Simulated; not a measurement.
# Te2Mo: a sublattice displacement scan, part 2 of 2

Aim: for Te2Mo, measure how stiffly every Te atom is held.

DFT LDA, scalar-relativistic, plane waves, PAW. The steps go on from the part before.

### 8 x = 0.025 Å

File input.yaml:

```yaml
crystal:
  lattice:
    - [3.560232814, 0.0, 0.0]
    - [-1.780116407, 3.0832520603, 0.0]
    - [0.0, 0.0, 17.52405782]
  atoms:
    - { symbol: Te, position: [0.3302759528, 0.6605519055, 0.8987923343] }
    - { symbol: Te, position: [0.3302759528, 0.6605519055, 0.1030814343] }
    - { symbol: Mo, position: [0.0, 0.0, 0.0] }
basis:
  ecutwfc: 300.0
kpoints:
  mp_grid: { grid: [6, 6, 1] }
hamiltonian:
  xc: lda
scf:
  occupations: { method: gaussian, width: 0.05 }
output:
  forces: true
  stress: true
  eigenvalues: true
```

Command:

```
$ dft run input.yaml --threads 1 --pin off --max-ram 2560MiB --backend cpu --events-out ev --progress --plain --runs-dir out
```

The program printed (excerpt; [...] marks lines left out):

```text
Warning: basis.ecutwfc = 300 eV is below the records' recommended 420 eV, and the density's cutoff is lower with it unless basis.ecutrho_ratio is high enough to keep the records' density cutoff: compare with a run at a higher cutoff
Warning: RAYON_NUM_THREADS=1 ignored (pool sized by the plan → 1); use --threads N
[...]
Pseudopotentials: kind: paw
Pseudopotential: Te, paw, valence charge 16, recommended cutoff 420 eV (normal), Te.paw
Pseudopotential: Mo, paw, valence charge 14, recommended cutoff 420 eV (normal), Mo.paw
Functional definition: SPW92
[...]
Crystal: 3 atoms, lattice volume = 192.363 Å³
Basis set: ecut = 300 eV, 2161 PW (Γ)
Bands: 28, of which v1, the nominal top of the filled ones, is band 23 counted from 1 (22 counted from 0)
Symmetry: 2 space group operations
Space group: Cm (ITA 8), of the structure as read, at distance tolerance 5.8e-5 Å
k-points: 13 of 36 (time reversal used)
[...]
SCF iter   1: F=—  HF=-18497.730386 eV  |F-HF|=—  |Δ(HF+E_count)|=         —  Δρ=4.98e-3  dr2=2.50e-2  ethr=1.77e-3  ⟨swp⟩=8.9  Hψ=1751  notcnv=0
[...]
SCF iter   8: F=-18497.725061 eV  HF=-18497.725061 eV  |F-HF|=2.88e-8  |Δ(HF+E_count)|=   1.10e-6  Δρ=4.45e-6  dr2=8.14e-8  ethr=2.17e-10  ⟨swp⟩=5.1  Hψ=1525  notcnv=0
[...]
SCF converged after 8 iterations
Free energy (F): -18497.725061 eV
[...]
E sigma→0 (E₀):  -18497.725061 eV
Fermi energy:    2.022718 eV
[...]
--- Forces (eV/Å), atoms counted from 1 ---
  atom   1  Te     0.00000000     0.13390889     0.22755863
  atom   2  Te     0.00000000     0.12486506    -0.56903805
  atom   3  Mo     0.00000000    -0.25877786     0.34142290
[...]
--- Stress (GPa, compression-positive) ---
       -2.149722       0.000000       0.000000
        0.000000      -1.956401      -0.009951
        0.000000      -0.009951      -1.192243
  P = ⅓ Tr σ = -1.7661 GPa (-17.661 kbar)
--- Band table (eV; the first three rows and the last of 13) ---
  k-point 0: bands = ["-59.0699", "-34.8939", "-34.8939", "-34.8759", "-34.8759", "-34.8336", "-34.8313", "-34.8113", "-34.8100", "-34.8094", "-34.7875", "-33.2435", "-33.1106", "-33.1083", "-11.0789", "-10.1139", "-3.3897", "-0.1909", "-0.1631", "-0.1137", "0.5623", "0.6627", "1.1331", [...]
[...]
```

Run time: 2.4 s. Hardware: 1 thread of Intel Xeon Platinum 8488C (Sapphire Rapids), shared host; peak memory 0.39 GiB.

### 9 x = 0.100 Å

Changes to input.yaml since step 8:

```diff
@@ -6,4 +6,4 @@
   atoms:
-    - { symbol: Te, position: [0.3302759528, 0.6605519055, 0.8987923343] }
-    - { symbol: Te, position: [0.3302759528, 0.6605519055, 0.1030814343] }
+    - { symbol: Te, position: [0.321103811, 0.6422076221, 0.9016029872] }
+    - { symbol: Te, position: [0.321103811, 0.6422076221, 0.1058920872] }
     - { symbol: Mo, position: [0.0, 0.0, 0.0] }
```

Command:

```
$ dft run input.yaml --threads 1 --pin off --max-ram 2560MiB --backend cpu --events-out ev --progress --plain --runs-dir out
```

The program printed (excerpt; [...] marks lines left out):

```text
[...]
SCF converged after 8 iterations
Free energy (F): -18497.645814 eV
[...]
E sigma→0 (E₀):  -18497.645814 eV
Fermi energy:    2.011700 eV
[...]
--- Forces (eV/Å), atoms counted from 1 ---
  atom   1  Te     0.00000000     0.60614247    -0.38707234
  atom   2  Te     0.00000000     0.45292631    -0.98682963
  atom   3  Mo     0.00000000    -1.05905775     1.37388472
[...]
--- Stress (GPa, compression-positive) ---
       -2.324023       0.000000       0.000000
        0.000000      -1.532455      -0.170651
        0.000000      -0.170651      -0.968925
  P = ⅓ Tr σ = -1.6085 GPa (-16.085 kbar)
--- Band table (eV; the first three rows and the last of 13) ---
  k-point 0: bands = ["-59.0681", "-34.9211", "-34.9207", "-34.8725", "-34.8648", "-34.8562", "-34.8552", "-34.8431", "-34.7978", "-34.7885", "-34.7650", "-33.2443", "-33.1111", "-33.1033", "-11.0834", "-10.1187", "-3.3936", "-0.2557", "-0.1757", "-0.1496", "0.4520", "0.8215", "1.1781", [...]
[...]
```

Wall time 2.4 s (1 thread of Intel Xeon Platinum 8488C (Sapphire Rapids), shared host); peak memory 0.36 GiB.

### 10 Point x = -0.075 Å

Changes to input.yaml since step 9:

```diff
@@ -6,4 +6,4 @@
   atoms:
-    - { symbol: Te, position: [0.321103811, 0.6422076221, 0.9016029872] }
-    - { symbol: Te, position: [0.321103811, 0.6422076221, 0.1058920872] }
+    - { symbol: Te, position: [0.342505475, 0.6850109501, 0.8950447971] }
+    - { symbol: Te, position: [0.342505475, 0.6850109501, 0.0993338971] }
     - { symbol: Mo, position: [0.0, 0.0, 0.0] }
```

Command:

```
$ dft run input.yaml --threads 1 --pin off --max-ram 2560MiB --backend cpu --events-out ev --progress --plain --runs-dir out
```

The program printed (excerpt; [...] marks lines left out):

```text
[...]
SCF converged after 8 iterations
Free energy (F): -18497.683485 eV
[...]
E sigma→0 (E₀):  -18497.683485 eV
Fermi energy:    2.016830 eV
[...]
--- Forces (eV/Å), atoms counted from 1 ---
  atom   1  Te     0.00000000    -0.34110158     0.86085758
  atom   2  Te     0.00000000    -0.41680673     0.16617380
  atom   3  Mo     0.00000000     0.75790019    -1.02696919
[...]
--- Stress (GPa, compression-positive) ---
       -1.688890       0.000000       0.000000
        0.000000      -2.287933      -0.081831
        0.000000      -0.081831      -1.077563
  P = ⅓ Tr σ = -1.6848 GPa (-16.848 kbar)
--- Band table (eV; the first three rows and the last of 13) ---
  k-point 0: bands = ["-59.0691", "-34.9112", "-34.9107", "-34.8685", "-34.8666", "-34.8510", "-34.8483", "-34.8311", "-34.8009", "-34.7958", "-34.7717", "-33.2440", "-33.1124", "-33.1045", "-11.0814", "-10.1165", "-3.3920", "-0.2304", "-0.1547", "-0.1392", "0.4709", "0.7762", "1.1578", [...]
[...]
```

Run time: 2.4 s. Hardware: 1 thread of Intel Xeon Platinum 8488C (Sapphire Rapids), shared host; peak memory 0.38 GiB.

### 11 x = 0.050 Å

Changes to input.yaml since step 10:

```diff
@@ -6,4 +6,4 @@
   atoms:
-    - { symbol: Te, position: [0.342505475, 0.6850109501, 0.8950447971] }
-    - { symbol: Te, position: [0.342505475, 0.6850109501, 0.0993338971] }
+    - { symbol: Te, position: [0.3272185722, 0.6544371444, 0.8997292186] }
+    - { symbol: Te, position: [0.3272185722, 0.6544371444, 0.1040183186] }
     - { symbol: Mo, position: [0.0, 0.0, 0.0] }
```

Command:

```
$ dft run input.yaml --threads 1 --pin off --max-ram 2560MiB --backend cpu --events-out ev --progress --plain --runs-dir out
```

The program printed (excerpt; [...] marks lines left out):

```text
[...]
SCF converged after 8 iterations
Free energy (F): -18497.709300 eV
[...]
E sigma→0 (E₀):  -18497.709300 eV
Fermi energy:    2.020523 eV
[...]
--- Forces (eV/Å), atoms counted from 1 ---
  atom   1  Te     0.00000000     0.27901605     0.03691880
  atom   2  Te     0.00000000     0.24215897    -0.72064532
  atom   3  Mo     0.00000000    -0.52117844     0.68364981
[...]
--- Stress (GPa, compression-positive) ---
       -2.222341       0.000000       0.000000
        0.000000      -1.834499      -0.040733
        0.000000      -0.040733      -1.147986
  P = ⅓ Tr σ = -1.7349 GPa (-17.349 kbar)
--- Band table (eV; the first three rows and the last of 13) ---
  k-point 0: bands = ["-59.0696", "-34.9018", "-34.9017", "-34.8713", "-34.8706", "-34.8426", "-34.8389", "-34.8198", "-34.8061", "-34.8026", "-34.7793", "-33.2437", "-33.1112", "-33.1069", "-11.0798", "-10.1148", "-3.3905", "-0.2099", "-0.1559", "-0.1242", "0.5188", "0.7155", "1.1424", [...]
[...]
```

Run time: 2.4 s. Hardware: 1 thread of Intel Xeon Platinum 8488C (Sapphire Rapids), shared host; peak memory 0.39 GiB.

### 12 x = -0.025 Å

Changes to input.yaml since step 11:

```diff
@@ -6,4 +6,4 @@
   atoms:
-    - { symbol: Te, position: [0.3272185722, 0.6544371444, 0.8997292186] }
-    - { symbol: Te, position: [0.3272185722, 0.6544371444, 0.1040183186] }
+    - { symbol: Te, position: [0.3363907139, 0.6727814278, 0.8969185657] }
+    - { symbol: Te, position: [0.3363907139, 0.6727814278, 0.1012076657] }
     - { symbol: Mo, position: [0.0, 0.0, 0.0] }
```

Command:

```
$ dft run input.yaml --threads 1 --pin off --max-ram 2560MiB --backend cpu --events-out ev --progress --plain --runs-dir out
```

The program printed (excerpt; [...] marks lines left out):

```text
Warning: basis.ecutwfc = 300 eV is below the records' recommended 420 eV, and the density's cutoff is lower with it unless basis.ecutrho_ratio is high enough to keep the records' density cutoff: compare with a run at a higher cutoff
Warning: RAYON_NUM_THREADS=1 ignored (pool sized by the plan → 1); use --threads N
[...]
[... 4 set-up lines as earlier in the session ...]
[...]
Crystal: 3 atoms, lattice volume = 192.363 Å³
Basis set: ecut = 300 eV, 2161 PW (Γ)
Bands: 28, of which v1, the nominal top of the filled ones, is band 23 counted from 1 (22 counted from 0)
[... 2 set-up lines as earlier in the session ...]
k-points: 13 of 36 (time reversal used)
[...]
SCF iter   1: F=—  HF=-18497.730391 eV  |F-HF|=—  |Δ(HF+E_count)|=         —  Δρ=4.98e-3  dr2=2.49e-2  ethr=1.77e-3  ⟨swp⟩=8.9  Hψ=1746  notcnv=0
[...]
SCF iter   8: F=-18497.725081 eV  HF=-18497.725081 eV  |F-HF|=3.45e-8  |Δ(HF+E_count)|=   1.13e-6  Δρ=4.45e-6  dr2=8.20e-8  ethr=2.17e-10  ⟨swp⟩=5.1  Hψ=1524  notcnv=0
[...]
SCF converged after 8 iterations
Free energy (F): -18497.725081 eV
[...]
E sigma→0 (E₀):  -18497.725081 eV
Fermi energy:    2.022703 eV
[...]
--- Forces (eV/Å), atoms counted from 1 ---
  atom   1  Te     0.00000000    -0.12340997     0.56908421
  atom   2  Te     0.00000000    -0.13212931    -0.22761052
  atom   3  Mo     0.00000000     0.25554487    -0.34141410
[...]
--- Stress (GPa, compression-positive) ---
       -1.955736       0.000000       0.000000
        0.000000      -2.150508      -0.009510
        0.000000      -0.009510      -1.192387
  P = ⅓ Tr σ = -1.7662 GPa (-17.662 kbar)
--- Band table (eV; the first three rows and the last of 13) ---
  k-point 0: bands = ["-59.0699", "-34.8939", "-34.8939", "-34.8759", "-34.8759", "-34.8336", "-34.8314", "-34.8113", "-34.8101", "-34.8094", "-34.7876", "-33.2435", "-33.1107", "-33.1082", "-11.0789", "-10.1139", "-3.3897", "-0.1908", "-0.1632", "-0.1136", "0.5611", "0.6637", "1.1331", [...]
[...]
```

It took 2.4 s on 1 thread of Intel Xeon Platinum 8488C (Sapphire Rapids), shared host; peak memory 0.38 GiB.

### 13 Point x = 0.087 Å

Changes to input.yaml since step 12:

```diff
@@ -6,4 +6,4 @@
   atoms:
-    - { symbol: Te, position: [0.3363907139, 0.6727814278, 0.8969185657] }
-    - { symbol: Te, position: [0.3363907139, 0.6727814278, 0.1012076657] }
+    - { symbol: Te, position: [0.3226325013, 0.6452650027, 0.901134545] }
+    - { symbol: Te, position: [0.3226325013, 0.6452650027, 0.105423645] }
     - { symbol: Mo, position: [0.0, 0.0, 0.0] }
```

Command:

```
$ dft run input.yaml --threads 1 --pin off --max-ram 2560MiB --backend cpu --events-out ev --progress --plain --runs-dir out
```

The program printed (excerpt; [...] marks lines left out):

```text
Warning: basis.ecutwfc = 300 eV is below the records' recommended 420 eV, and the density's cutoff is lower with it unless basis.ecutrho_ratio is high enough to keep the records' density cutoff: compare with a run at a higher cutoff
Warning: RAYON_NUM_THREADS=1 ignored (pool sized by the plan → 1); use --threads N
[...]
[... 4 set-up lines as earlier in the session ...]
[...]
Crystal: 3 atoms, lattice volume = 192.363 Å³
Basis set: ecut = 300 eV, 2161 PW (Γ)
Bands: 28, of which v1, the nominal top of the filled ones, is band 23 counted from 1 (22 counted from 0)
[... 2 set-up lines as earlier in the session ...]
k-points: 13 of 36 (time reversal used)
[...]
SCF iter   1: F=—  HF=-18497.671247 eV  |F-HF|=—  |Δ(HF+E_count)|=         —  Δρ=4.97e-3  dr2=2.55e-2  ethr=1.77e-3  ⟨swp⟩=8.8  Hψ=1750  notcnv=0
[...]
SCF iter   8: F=-18497.665719 eV  HF=-18497.665719 eV  |F-HF|=4.75e-8  |Δ(HF+E_count)|=   1.09e-6  Δρ=3.90e-6  dr2=7.90e-8  ethr=2.17e-10  ⟨swp⟩=5.1  Hψ=1516  notcnv=0
[...]
SCF converged after 8 iterations
Free energy (F): -18497.665719 eV
[...]
E sigma→0 (E₀):  -18497.665719 eV
Fermi energy:    2.014417 eV
[...]
--- Forces (eV/Å), atoms counted from 1 ---
  atom   1  Te     0.00000000     0.51945440    -0.27552909
  atom   2  Te     0.00000000     0.40329580    -0.92482770
  atom   3  Mo     0.00000000    -0.92273736     1.20032371
[...]
--- Stress (GPa, compression-positive) ---
       -2.303738       0.000000       0.000000
        0.000000      -1.615834      -0.129138
        0.000000      -0.129138      -1.025135
  P = ⅓ Tr σ = -1.6482 GPa (-16.482 kbar)
--- Band table (eV; the first three rows and the last of 13) ---
  k-point 0: bands = ["-59.0686", "-34.9160", "-34.9157", "-34.8696", "-34.8648", "-34.8547", "-34.8519", "-34.8371", "-34.7995", "-34.7918", "-34.7683", "-33.2442", "-33.1113", "-33.1043", "-11.0823", "-10.1175", "-3.3927", "-0.2434", "-0.1637", "-0.1453", "0.4659", "0.7951", "1.1671", [...]
[...]
```

Wall time 2.4 s (1 thread of Intel Xeon Platinum 8488C (Sapphire Rapids), shared host); peak memory 0.38 GiB.

### 14 Results of the scan

The scan, with free energies counted from the undisturbed cell:

```csv
x (Å),ΔE (meV/cell),force on the moved atoms (eV/Å),pressure (GPa),gap on the mesh (eV)
-0.100,83.1,1.659,-1.6,1.05
-0.075,46.8,1.246,-1.7,1.04
-0.050,20.8,0.832,-1.7,1.04
-0.025,5.2,0.417,-1.8,1.04
0.000,0.0,0.000,-1.8,1.04
0.025,5.2,-0.419,-1.8,1.04
0.050,21.0,-0.842,-1.7,1.04
0.075,47.4,-1.269,-1.7,1.04
0.087,64.6,-1.484,-1.6,1.04
0.100,84.5,-1.701,-1.6,1.05
```

### 15 Outcome

The summary covers parts 1 to 2.

| quantity | value |
| --- | --- |
| force constant along x, over ±0.025 Å | 16.73 eV/Å² for the 2 moved atoms together |

**Reading.** Cutoff, mesh or smearing here differ from converged choices, so read the numbers with care. Near the site the force constant is 16.73 eV/Å² for the 2 atoms together, 8.36 on average. No sampled point lies below the undisturbed cell. The gap on the mesh stays between 1.04 and 1.05 eV. Spin-orbit coupling is left out, which matters for the bands of Te. The settings are coarse, so take the values as rough. The cell holds empty space of several Å, a single layer or slab in vacuum, so volume, pressure and the long edge depend on that space.
